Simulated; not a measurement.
# Cu2Sb: response to uniaxial strain along c, part 2 of 4

How does Cu2Sb answer uniaxial strain along c between -1.5 and +1.5 %? At each strain the lengths of a and b and the atoms relax, the angles are held, within the symmetry that is left.

DFT r2SCAN, scalar-relativistic, plane waves, PAW. Earlier steps stand in the parts before.

## (3) Full relaxation

Input file input.yaml:

```yaml
crystal:
  lattice:
    - [3.992, 0.0, 0.0]
    - [0.0, 3.992, 0.0]
    - [0.0, 0.0, 6.091]
  atoms:
    - { symbol: Cu, position: [0.0, 0.0, 0.0] }
    - { symbol: Cu, position: [0.5, 0.5, 0.0] }
    - { symbol: Cu, position: [0.0, 0.5, 0.27] }
    - { symbol: Cu, position: [0.5, 0.0, 0.73] }
    - { symbol: Sb, position: [0.0, 0.5, 0.7] }
    - { symbol: Sb, position: [0.5, 0.0, 0.3] }
basis:
  ecutwfc: 500
kpoints:
  mp_grid: { grid: [10, 10, 6] }
hamiltonian:
  xc: r2scan
scf:
  occupations: { method: gaussian, width: 0.1 }
output:
  forces: true
  stress: true
  eigenvalues: true
  write_density: true
  write_potential: true
  elf: true
  volumetric_format: npy
relax:
  adjacent_minimum: "off"
  f_tol: 0.005
  max_steps: 80
  cell: { stress_tol: 0.05 }
```

Launch:

```console
$ dft run input.yaml --threads 1 --pin off --max-ram 2560MiB --backend cpu --events-out ev --progress --plain --runs-dir out
```

Output:

```text
Warning: RAYON_NUM_THREADS=1 ignored (pool sized by the plan → 1); use --threads N
Engine: dft, aarch64-unknown-linux-gnu
Pseudopotentials: kind: paw
Pseudopotential: Cu, paw, valence charge 19, recommended cutoff 500 eV (meta_gga), Cu.paw
Pseudopotential: Sb, paw, valence charge 15, recommended cutoff 500 eV (meta_gga), Sb.paw
Functional definition: r2SCAN
  parameter k0 = 0.174
  parameter k1 = 0.065
  parameter a1 = 4.9479
  exchange = r2scan_x(k0 = k0, k1 = k1, a1 = a1)
  correlation = r2scan_c
Crystal: 6 atoms, lattice volume = 97.067 Å³
Basis set: ecut = 500 eV, 2495 PW (Γ), exchange–correlation on 120×120×180 points (64 copies of the dense FFT grid, shifted against one another)
Bands: 64, of which v1, the nominal top of the filled ones, is band 53 counted from 1 (52 counted from 0)
Symmetry: 16 space group operations
Space group: P4/nmm (ITA 129), of the structure as read, at distance tolerance 4.6e-5 Å
k-points: 84 of 600
Non-local potential: Cu, projectors of the file, l = 0: 3, l = 1: 2, l = 2: 3, l = 3: 1
Non-local potential: Sb, projectors of the file, l = 0: 2, l = 1: 2, l = 2: 2, l = 3: 2
PAW form: soft (Blöchl's): semilocal exchange-correlation on the pseudo side does not see the compensation charge
PAW frozen core: Cu, regenerated for the run's functional (the file was generated under x = pbe(κ = 0.804, μ = 0.2195149727645171), c = pbe(β = 0.06672455060314922))
PAW frozen core: Sb, regenerated for the run's functional (the file was generated under x = pbe(κ = 0.804, μ = 0.2195149727645171), c = pbe(β = 0.06672455060314922))
PAW one-centre angular grid: Cu, 590 points (default); XC on 160 Gauss nodes
PAW one-centre angular grid: Sb, 590 points (default); XC on 160 Gauss nodes
Initial density: superposition of atomic densities (neutral atoms: chi_scale 0, normalization atom), corrected by the library's trained network
Initial wavefunctions: pseudopotential atomic-orbital guess
Functional: x = r2scan, c = r2scan; τ floored in thin density (d = 2e-4 eV/Å³)
SCF iter   1: F=—  HF=-39523.103820 eV  |F-HF|=—  |Δ(HF+E_count)|=         —  Δρ=3.34e-2  dr2=6.52e-1  dr2_τ=4.38e-3  ethr=1.77e-3  ⟨swp⟩=5.3  Hψ=19419  notcnv=0  defer=97
preconditioner: auto → Kerker (q_TF=auto, 2.769 Å⁻¹)  [metal: Δε(μ)=0.021 eV  Ē_g=16.534 eV  σ=0.100 eV  W_gap=0.12  n_scr=36 (ndim 8)  ℏωp=32.4 eV  f_vac=0.008  D(μ)=1.55/eV (n_scr^D=6)]
SCF iter   2: F=—  HF=-39523.079464 eV  |F-HF|=—  |Δ(HF+E_count)|=   2.44e-2  Δρ=1.38e-2  dr2=8.05e-2  dr2_τ=5.34e-3  ethr=6.15e-4  ⟨swp⟩=2.0  Hψ=8770  notcnv=0  defer=334
SCF iter   3: F=—  HF=-39523.028028 eV  |F-HF|=—  |Δ(HF+E_count)|=   5.14e-2  Δρ=7.35e-3  dr2=3.94e-2  dr2_τ=2.62e-4  ethr=7.59e-5  ⟨swp⟩=2.0  Hψ=10050  notcnv=0  defer=334
SCF iter   4: F=—  HF=-39523.019899 eV  |F-HF|=—  |Δ(HF+E_count)|=   8.13e-3  Δρ=1.06e-3  dr2=9.84e-4  dr2_τ=2.84e-5  ethr=3.72e-5  ⟨swp⟩=1.0  Hψ=6236  notcnv=0  defer=334
SCF iter   5: F=—  HF=-39523.020987 eV  |F-HF|=—  |Δ(HF+E_count)|=   1.09e-3  Δρ=5.52e-4  dr2=3.01e-4  dr2_τ=5.26e-6  ethr=9.28e-7  ⟨swp⟩=2.0  Hψ=9090  notcnv=0  defer=334
SCF iter   6: F=—  HF=-39523.021112 eV  |F-HF|=—  |Δ(HF+E_count)|=   1.25e-4  Δρ=7.35e-4  dr2=3.46e-4  dr2_τ=2.32e-6  ethr=2.84e-7  ⟨swp⟩=2.0  Hψ=9319  notcnv=0  defer=334
SCF iter   7: F=—  HF=-39523.021050 eV  |F-HF|=—  |Δ(HF+E_count)|=   6.15e-5  Δρ=1.70e-4  dr2=4.26e-5  dr2_τ=2.73e-7  ethr=2.84e-7  ⟨swp⟩=2.0  Hψ=6969  notcnv=0  defer=334
SCF iter   8: F=—  HF=-39523.021069 eV  |F-HF|=—  |Δ(HF+E_count)|=   1.86e-5  Δρ=5.85e-5  dr2=4.90e-6  dr2_τ=6.05e-8  ethr=4.02e-8  ⟨swp⟩=2.0  Hψ=7299  notcnv=0  defer=334
SCF iter   9: F=—  HF=-39523.021069 eV  |F-HF|=—  |Δ(HF+E_count)|=   5.31e-8  Δρ=2.25e-5  dr2=1.06e-6  dr2_τ=4.67e-9  ethr=4.63e-9  ⟨swp⟩=2.1  Hψ=7270  notcnv=0  defer=334
SCF iter  10: F=—  HF=-39523.021069 eV  |F-HF|=—  |Δ(HF+E_count)|=   4.80e-8  Δρ=1.01e-5  dr2=1.57e-7  dr2_τ=8.01e-10  ethr=9.99e-10  ⟨swp⟩=2.0  Hψ=6805  notcnv=0  defer=334
SCF iter  11: F=-39523.021069 eV  HF=-39523.021069 eV  |F-HF|=6.52e-8  |Δ(HF+E_count)|=   7.05e-9  Δρ=8.44e-6  dr2=5.30e-8  dr2_τ=3.57e-10  ethr=9.43e-11  ⟨swp⟩=13.5  Hψ=36281  notcnv=0
SCF 1 converged in 11 iterations: F = -39523.021069 eV  dr2 = 5.30e-8
relax step   1: F+E_penalty+E_count = -39523.02106865 eV  Δ(F+E_penalty+E_count) = +0.000e0 eV  max|allowed force component| = 1.946e-1 eV/Å  Δτ_max = 0.0000 Å  P = -0.506 GPa  Ω = 97.067 Å³  (11 SCF iters, dr2 threshold 1.00e-7 eV, accepted)
Crystal: 6 atoms, lattice volume = 96.955 Å³
Basis set: ecut = 500 eV, 2479 PW (Γ), exchange–correlation on 120×120×180 points (64 copies of the dense FFT grid, shifted against one another)
Initial density: handed on by an earlier stage of this run
Initial wavefunctions: those handed on with the density
iter 1 solved again at ethr=1.93e-6 eV; its pass at ethr=3.10e-3 eV (dr2=2.05e-3 eV) is discarded
SCF iter   1: F=—  HF=-39523.004388 eV  |F-HF|=—  |Δ(HF+E_count)|=         —  Δρ=1.97e-3  dr2=2.10e-3  dr2_τ=2.54e-2  ethr=1.93e-6  ⟨swp⟩=2.0  Hψ=22381  notcnv=0
preconditioner: auto → LDOS  [metal: Δε(μ)=0.022 eV  Ē_g=16.406 eV  σ=0.100 eV  W_gap=0.13  n_scr=36 (ndim 8)  ℏωp=32.4 eV  f_vac=0.010  D(μ)=1.61/eV (n_scr^D=6)  β→1.0]
SCF iter   2: F=—  HF=-39523.027778 eV  |F-HF|=—  |Δ(HF+E_count)|=   2.34e-2  Δρ=2.97e-3  dr2=6.15e-3  dr2_τ=4.41e-5  ethr=1.93e-6  ⟨swp⟩=2.0  Hψ=10079  notcnv=0  recentre
SCF iter   3: F=—  HF=-39523.026247 eV  |F-HF|=—  |Δ(HF+E_count)|=   1.53e-3  Δρ=1.06e-3  dr2=7.25e-4  dr2_τ=7.74e-6  ethr=1.93e-6  ⟨swp⟩=2.0  Hψ=9832  notcnv=0
SCF iter   4: F=—  HF=-39523.026235 eV  |F-HF|=—  |Δ(HF+E_count)|=   1.13e-5  Δρ=2.50e-4  dr2=8.76e-5  dr2_τ=3.23e-6  ethr=6.84e-7  ⟨swp⟩=2.0  Hψ=7185  notcnv=0
SCF iter   5: F=—  HF=-39523.026220 eV  |F-HF|=—  |Δ(HF+E_count)|=   1.59e-5  Δρ=5.75e-5  dr2=1.19e-5  dr2_τ=2.23e-7  ethr=8.26e-8  ⟨swp⟩=2.5  Hψ=8518  notcnv=0
SCF iter   6: F=—  HF=-39523.026218 eV  |F-HF|=—  |Δ(HF+E_count)|=   1.59e-6  Δρ=6.78e-5  dr2=3.25e-6  dr2_τ=2.43e-8  ethr=1.13e-8  ⟨swp⟩=2.0  Hψ=7229  notcnv=0
SCF iter   7: F=-39523.026217 eV  HF=-39523.026217 eV  |F-HF|=1.55e-7  |Δ(HF+E_count)|=   5.64e-7  Δρ=9.48e-6  dr2=2.29e-7  dr2_τ=4.51e-9  ethr=5.66e-10  ⟨swp⟩=7.2  Hψ=34672  notcnv=0
the search or the solves at the SCF's close seem to have found levels that the self-consistency loop had missed (the run counts 1). By its estimate they hold under 1e-12 electrons; where the run keeps them, the occupations were computed again with them
SCF 2 converged in 7 iterations: F = -39523.026217 eV  dr2 = 2.29e-7
relax step   2: F+E_penalty+E_count = -39523.02621727 eV  Δ(F+E_penalty+E_count) = -5.149e-3 eV  max|allowed force component| = 6.941e-2 eV/Å  Δτ_max = 0.0220 Å  P = -0.023 GPa  Ω = 96.955 Å³  energy of the carried Pulay correction = +3.976e-5 eV  (7 SCF iters, dr2 threshold 6.00e-7 eV, accepted)
Crystal: 6 atoms, lattice volume = 96.734 Å³
Basis set: ecut = 500 eV, 2471 PW (Γ), exchange–correlation on 120×120×180 points (64 copies of the dense FFT grid, shifted against one another)
iter 1 solved again at ethr=2.13e-6 eV; its pass at ethr=3.10e-3 eV (dr2=2.26e-3 eV) is discarded
SCF iter   1: F=—  HF=-39523.000207 eV  |F-HF|=—  |Δ(HF+E_count)|=         —  Δρ=1.57e-3  dr2=2.36e-3  dr2_τ=3.70e-2  ethr=2.13e-6  ⟨swp⟩=2.0  Hψ=21059  notcnv=0
preconditioner: auto → LDOS  [metal: Δε(μ)=0.024 eV  Ē_g=16.417 eV  σ=0.100 eV  W_gap=0.13  n_scr=36 (ndim 8)  ℏωp=32.5 eV  f_vac=0.010  D(μ)=1.59/eV (n_scr^D=6)  β→1.0]
SCF iter   2: F=—  HF=-39523.029628 eV  |F-HF|=—  |Δ(HF+E_count)|=   2.94e-2  Δρ=2.50e-3  dr2=5.57e-3  dr2_τ=3.52e-5  ethr=2.13e-6  ⟨swp⟩=2.1  Hψ=10233  notcnv=0  recentre
SCF iter   3: F=—  HF=-39523.028198 eV  |F-HF|=—  |Δ(HF+E_count)|=   1.43e-3  Δρ=7.33e-4  dr2=4.24e-4  dr2_τ=6.48e-6  ethr=2.13e-6  ⟨swp⟩=2.0  Hψ=9494  notcnv=0
SCF iter   4: F=—  HF=-39523.028143 eV  |F-HF|=—  |Δ(HF+E_count)|=   5.55e-5  Δρ=3.37e-4  dr2=9.27e-5  dr2_τ=8.30e-7  ethr=4.00e-7  ⟨swp⟩=2.0  Hψ=7262  notcnv=0
SCF iter   5: F=—  HF=-39523.028175 eV  |F-HF|=—  |Δ(HF+E_count)|=   3.18e-5  Δρ=1.45e-4  dr2=1.87e-5  dr2_τ=4.83e-7  ethr=8.75e-8  ⟨swp⟩=2.0  Hψ=9659  notcnv=0
SCF iter   6: F=—  HF=-39523.028171 eV  |F-HF|=—  |Δ(HF+E_count)|=   3.98e-6  Δρ=7.46e-5  dr2=8.09e-6  dr2_τ=4.13e-8  ethr=1.77e-8  ⟨swp⟩=2.2  Hψ=8501  notcnv=0
SCF iter   7: F=—  HF=-39523.028169 eV  |F-HF|=—  |Δ(HF+E_count)|=   1.53e-6  Δρ=3.02e-5  dr2=1.30e-6  dr2_τ=5.49e-9  ethr=7.63e-9  ⟨swp⟩=2.1  Hψ=6871  notcnv=0
SCF iter   8: F=-39523.028169 eV  HF=-39523.028169 eV  |F-HF|=3.53e-8  |Δ(HF+E_count)|=   2.41e-7  Δρ=7.99e-6  dr2=7.54e-8  dr2_τ=7.09e-10  ethr=2.84e-10  ⟨swp⟩=6.9  Hψ=33878  notcnv=0
SCF 3 converged in 8 iterations: F = -39523.028169 eV  dr2 = 7.54e-8
relax step   3: F+E_penalty+E_count = -39523.02816890 eV  Δ(F+E_penalty+E_count) = -1.952e-3 eV  max|allowed force component| = 9.420e-3 eV/Å  Δτ_max = 0.0159 Å  P = +0.195 GPa  Ω = 96.734 Å³  energy of the carried Pulay correction = +1.188e-4 eV  (8 SCF iters, dr2 threshold 3.01e-7 eV, accepted)
[... 11 lines left out ...]
relax step   4: F+E_penalty+E_count = -39523.02824415 eV  Δ(F+E_penalty+E_count) = -7.525e-5 eV  max|allowed force component| = 3.059e-3 eV/Å  Δτ_max = 0.0028 Å  P = -0.019 GPa  Ω = 96.945 Å³  energy of the carried Pulay correction = +4.336e-5 eV  (7 SCF iters, dr2 threshold 1.07e-7 eV, accepted)
Initial wavefunctions: pseudopotential atomic-orbital guess (no wavefunctions were taken with the density)
iter 1 solved again at ethr=4.01e-8 eV; its pass at ethr=3.10e-3 eV (dr2=4.26e-5 eV) is discarded
SCF iter   1: F=—  HF=-39523.028135 eV  |F-HF|=—  |Δ(HF+E_count)|=         —  Δρ=9.23e-5  dr2=1.99e-7  dr2_τ=6.93e-8  ethr=4.01e-8  ⟨swp⟩=3.5  Hψ=34097  notcnv=0
preconditioner: auto → LDOS  [metal: Δε(μ)=0.024 eV  Ē_g=16.405 eV  σ=0.100 eV  W_gap=0.14  n_scr=36 (ndim 8)  ℏωp=32.4 eV  f_vac=0.010  D(μ)=1.59/eV (n_scr^D=6)  β→1.0]
SCF iter   2: F=—  HF=-39523.028196 eV  |F-HF|=—  |Δ(HF+E_count)|=   6.14e-5  Δρ=4.57e-6  dr2=1.25e-8  dr2_τ=2.77e-10  ethr=1.88e-10  ⟨swp⟩=2.0  Hψ=7838  notcnv=0
SCF iter   3: F=—  HF=-39523.028196 eV  |F-HF|=—  |Δ(HF+E_count)|=   1.27e-8  Δρ=9.76e-6  dr2=5.37e-8  dr2_τ=2.88e-10  ethr=1.18e-11  ⟨swp⟩=2.0  Hψ=9836  notcnv=0
SCF iter   4: F=—  HF=-39523.028196 eV  |F-HF|=—  |Δ(HF+E_count)|=   1.26e-8  Δρ=7.44e-7  dr2=4.22e-10  dr2_τ=8.90e-12  ethr=1.18e-11  ⟨swp⟩=2.0  Hψ=9833  notcnv=0
SCF iter   5: F=—  HF=-39523.028196 eV  |F-HF|=—  |Δ(HF+E_count)|=  8.00e-11  Δρ=3.89e-7  dr2=9.36e-11  dr2_τ=1.45e-12  ethr=1.00e-12  ⟨swp⟩=7.3  Hψ=26507  notcnv=0
SCF iter   6: F=-39523.028196 eV  HF=-39523.028196 eV  |F-HF|=1.46e-11  |Δ(HF+E_count)|=    0.00e0  Δρ=1.87e-7  dr2=1.97e-11  dr2_τ=1.66e-13  ethr=1.00e-12  ⟨swp⟩=6.0  Hψ=22951  notcnv=0
SCF 5 converged in 6 iterations: F = -39523.028196 eV  dr2 = 1.97e-11
relax step   5: F+E_penalty+E_count = -39523.02819637 eV  Δ(F+E_penalty+E_count) = +4.778e-5 eV  max|allowed force component| = 3.090e-3 eV/Å  Δτ_max = 0.0000 Å  P = -0.020 GPa  Ω = 96.945 Å³  stress off target by 2.79e-2 GPa  SCF on the basis re-selected at this cell (its energy is not comparable with the rows above)  (6 SCF iters)
basis re-selected at this cell: Δ(F+E_penalty+E_count) = +4.778e-5 eV, ΔP = -0.001 GPa vs the last step (what re-selecting the basis moved, of the pressure what is left beyond the Pulay correction that the steps carried, after the strain that the cell walked since its last selection, with what the two solves' SCF thresholds leave and, on support functions, any second-order correction that the steps lacked; it is no measure of the basis error at this ecutwfc). This SCF's stress stands 2.79e-2 GPa from its target on what of the cell is left free (relax.cell.stress_tol is 5.00e-2 GPa) and its largest allowed force component is 3.09e-3 eV/Å (relax.f_tol is 5.00e-3 eV/Å): within both
SCF converged after 6 iterations
Free energy (F): -39523.028196 eV
Harris-Foulkes:  -39523.028196 eV  (|F-HF|=1.46e-11)
Internal energy: -39523.020270 eV  (E = F + TS)
E sigma→0 (E₀):  -39523.024233 eV
Entropy (-TS):   -0.007927 eV (-1.321 meV/atom)
Fermi energy:    14.851362 eV
--- Per-component energies (eV) ---
  E_band       = -1923.274812
  E_kinetic    = 1614.197696
  E_local      = -22274.602544  (includes V_loc(G=0)·N_el)
  E_nonlocal   = 2324.631995
  E_hartree    = 10036.650576
  E_xc         = -588.974612
  E_vxc        = -702.653803  (∫ρ·V_xc dr)
  E_paw        = -15932.379503  (= ΣΔE_a)
  E_vpaw       = -3007.477531  (= ΣTr[D̂ρ^β])
  E_aug_tail   = 0.000570  (compensation charges beyond the density's cutoff)
  E_vtau       = 49.327045  (kinetic-family band-sum trace: ∫τ·v_τ [+ j·A + Jᵃ·Aᵃ] dr)
  E_ewald      = -14702.352090
  E_core_change = -0.192358  (= ΣΔE_core)
  E_smearing   = -0.007927  (= −TS)
  E_closure    = 0.000000  (closes the sum)
  Σ components = -39523.028196   (vs F -39523.028196, Δ=0.00e0)
--- Forces (eV/Å), atoms counted from 1 ---
  atom   1  Cu    -0.00000000     0.00000000     0.00000000
  atom   2  Cu     0.00000000    -0.00000000    -0.00000000
  atom   3  Cu    -0.00000000     0.00000000    -0.00216726
  atom   4  Cu     0.00000000    -0.00000000     0.00216726
  atom   5  Sb     0.00000000    -0.00000000     0.00308989
  atom   6  Sb    -0.00000000     0.00000000    -0.00308989
  max |Σ_I F_I| component: 4.34e-19 eV/Å
--- Stress (GPa, compression-positive) ---
       -0.027886      -0.000000       0.000000
       -0.000000      -0.027886      -0.000000
        0.000000      -0.000000      -0.004909
  P = ⅓ Tr σ = -0.0202 GPa (-0.202 kbar)
--- Band table (eV; the first three rows and the last of 84) ---
  k-point 0: bands = ["-102.2098", "-102.2077", "-101.8140", "-101.8139", "-58.0852", "-58.0816", "-58.0217", "-58.0217", "-58.0057", "-58.0057", "-57.6561", "-57.6561", "-57.6558", "-57.6558", "-57.6404", "-57.6394", "-15.1740", "-15.1672", "-15.1657", "-15.1564", "-15.1461", "-15.1461", "-15.1421", "-15.1321", "-15.1284", "-15.1284", "1.9954", "4.5266", "7.9222", "9.9787", "10.2152", "10.2152", "10.4194", "10.5538", "10.6896", "11.0944", "11.0944", "11.3207", "11.6918", "11.6918", "11.6977", "11.8492", "11.9088", "11.9788", "12.0752", "12.0752", "12.1656", "12.2261", "12.2349", "12.2901", "12.2901", "13.8557", "16.1993", "16.1993", "17.0008", "17.6272", "18.0757", "19.8487", "19.8487", "20.2891", "21.2012", "22.2393", "22.8233", "22.8233"]
  k-point 1: bands = ["-102.2098", "-102.2077", "-101.8140", "-101.8139", "-58.0852", "-58.0816", "-58.0217", "-58.0217", "-58.0057", "-58.0057", "-57.6561", "-57.6561", "-57.6558", "-57.6558", "-57.6403", "-57.6395", "-15.1737", "-15.1670", "-15.1659", "-15.1566", "-15.1458", "-15.1458", "-15.1420", "-15.1320", "-15.1287", "-15.1287", "2.1048", "4.2263", "8.1809", "9.9351", "10.2080", "10.2080", "10.4213", "10.5750", "10.8084", "11.1198", "11.1198", "11.2964", "11.6350", "11.6350", "11.6827", "11.8019", "11.8473", "11.8473", "11.9218", "11.9736", "12.1723", "12.2349", "12.3074", "12.6835", "12.6835", "13.7904", "15.8579", "15.8579", "16.6641", "18.1306", "18.3408", "19.8879", "19.8927", "20.2301", "20.2301", "22.8683", "23.0567", "23.0567"]
  k-point 2: bands = ["-102.2098", "-102.2077", "-101.8140", "-101.8139", "-58.0852", "-58.0816", "-58.0217", "-58.0217", "-58.0057", "-58.0057", "-57.6562", "-57.6562", "-57.6557", "-57.6557", "-57.6403", "-57.6395", "-15.1731", "-15.1667", "-15.1665", "-15.1569", "-15.1452", "-15.1452", "-15.1419", "-15.1318", "-15.1293", "-15.1293", "2.4259", "3.5937", "8.7014", "9.6811", "10.1941", "10.1941", "10.4252", "10.6223", "11.1333", "11.1715", "11.1715", "11.2427", "11.5332", "11.5332", "11.6567", "11.6784", "11.6843", "11.6843", "11.9439", "11.9648", "12.1843", "12.2349", "12.6553", "13.2703", "13.2703", "13.6058", "15.1547", "15.1547", "16.5049", "18.0043", "18.2886", "19.3059", "19.6052", "21.0189", "21.0189", "23.5175", "23.5175", "24.0824"]
  k-point 83: bands = ["-102.2087", "-102.2087", "-101.8139", "-101.8139", "-58.0840", "-58.0840", "-58.0234", "-58.0234", "-58.0039", "-58.0039", "-57.6567", "-57.6567", "-57.6558", "-57.6558", "-57.6392", "-57.6392", "-15.1699", "-15.1699", "-15.1500", "-15.1500", "-15.1495", "-15.1495", "-15.1313", "-15.1313", "-15.1287", "-15.1287", "4.8835", "4.8835", "8.7359", "8.7359", "9.7053", "9.7053", "9.8914", "9.8914", "10.6841", "10.6841", "10.9019", "10.9019", "11.1846", "11.1846", "11.2400", "11.2400", "11.9843", "11.9843", "11.9922", "11.9922", "12.1739", "12.1739", "12.2135", "12.2135", "12.2426", "12.2426", "12.7708", "12.7708", "18.3485", "18.3485", "19.2122", "19.2122", "20.0939", "20.0939", "20.7661", "20.7661", "27.3926", "27.3926"]
--- Relaxed structure (4 steps of the walk, 4 accepted, 1 SCFs on fresh bases) ---
  F+E_penalty+E_count = -39523.02819637 eV   max|allowed force component| = 3.090e-3 eV/Å   (the final SCF, on the basis selected at the relaxed cell)
  cell:  # Å, volume = 96.9450 Å³
    - [4.001243713203073, 7.5281276943451034e-34, 2.5093758981150345e-33]
    - [7.5281276943451034e-34, 4.001243713203073, 2.17479244503303e-33]
    - [3.956436760671167e-33, 3.318301799272592e-33, 6.055298548290617]
  atoms:
    - { symbol: Cu, position: [1.0919455205434023e-33, -1.4448293958002734e-36, -9.41920291589087e-20] }
    - { symbol: Cu, position: [0.5, 0.5, -9.419202915890867e-20] }
    - { symbol: Cu, position: [-8.797754647036014e-35, 0.5, 0.2655415391148661] }
    - { symbol: Cu, position: [0.5, 8.166427019740283e-37, 0.7344584608851339] }
    - { symbol: Sb, position: [-9.805052010586333e-34, 0.5, 0.7020877618381821] }
    - { symbol: Sb, position: [0.5, 8.166427019740711e-37, 0.29791223816181783] }
```

It took 6.8 min on 1 thread of Arm Neoverse V1, shared host; peak memory 0.86 GiB.

Step by step:

```csv
step,E - E(step 1) (eV/cell),largest force component (eV/Å),pressure (GPa),volume (Å³)
1,0.0000,0.1946,-0.51,97.07
2,-0.0051,0.0694,-0.02,96.96
3,-0.0071,0.0094,0.20,96.73
4,-0.0072,0.0031,-0.02,96.95
5,-0.0071,0.0031,-0.02,96.95
```

Step 1 is the start. Step 5 repeats the geometry before it on a plane-wave basis chosen anew for that cell, so its energy need not be comparable with the rows above.

|  | before | after | change |
| --- | --- | --- | --- |
| a (Å) | 3.992 | 4.001 | +0.2 % |
| b (Å) | 3.992 | 4.001 | +0.2 % |
| c (Å) | 6.091 | 6.055 | -0.6 % |
| volume (Å³/atom) | 16.18 | 16.16 | -0.1 % |
| shortest distance (Å) | 2.586 | 2.567 | -0.8 % |
| space group (0.01 Å) | P4/nmm | P4/nmm | same |

Forces and stress were held to the start's 16 operations: a distortion of lower symmetry was not tested.

Density in a lattice plane of the grid's cell (edges 4.00 and 6.06 Å, at 0.000 of the third edge), which holds Cu and Sb.

Ten even steps from ' ' (0.04 e/Å³) to '@' (70.31 e/Å³):
```
==::                          ::
                                
                                
              ..::..            
            ..==%%==..          
              --**--            
                ..              
                                
                                
                                
                                
                                
              ......            
              ::::::            
              ......            
                                
                                
                                
==::                          ::
@@++..                      ..++
```
Columns run along the first of these edges and rows up along the second, over one cell in 16 and 20 even steps from the bottom left corner. Atoms in the plane (fractional): Cu at (0.00, 1.00), Cu at (0.50, 0.73), Sb at (0.50, 0.30).

ELF in the same plane.

Values, 12 rows by 8 columns:
```
0.39 0.21 0.19 0.19 0.16 0.19 0.19 0.21
0.15 0.18 0.20 0.19 0.27 0.19 0.20 0.18
0.22 0.23 0.16 0.35 0.88 0.35 0.16 0.23
0.12 0.15 0.15 0.24 0.50 0.24 0.15 0.15
0.05 0.09 0.18 0.16 0.16 0.16 0.18 0.09
0.03 0.09 0.37 0.54 0.53 0.54 0.37 0.09
0.05 0.20 0.46 0.36 0.26 0.36 0.46 0.20
0.12 0.33 0.36 0.09 0.00 0.09 0.36 0.33
0.22 0.38 0.36 0.11 0.01 0.11 0.36 0.38
0.15 0.21 0.43 0.31 0.26 0.31 0.43 0.21
0.39 0.21 0.21 0.37 0.34 0.37 0.21 0.21
0.93 0.39 0.16 0.23 0.21 0.23 0.16 0.39
```
Columns run along the first of these edges and rows up along the second, over one cell in 8 and 12 even steps from the bottom left corner. Atoms in the plane (fractional): Cu at (0.00, 1.00), Cu at (0.50, 0.73), Sb at (0.50, 0.30).

Both are smooth fields of the valence electrons: close to the nuclei they are not physical.

Maxima of ELF outside the ion cores: 0.57 beside Sb, off the lines to its neighbours, 1.3 Å from Sb.

[end of part 2 of 4]
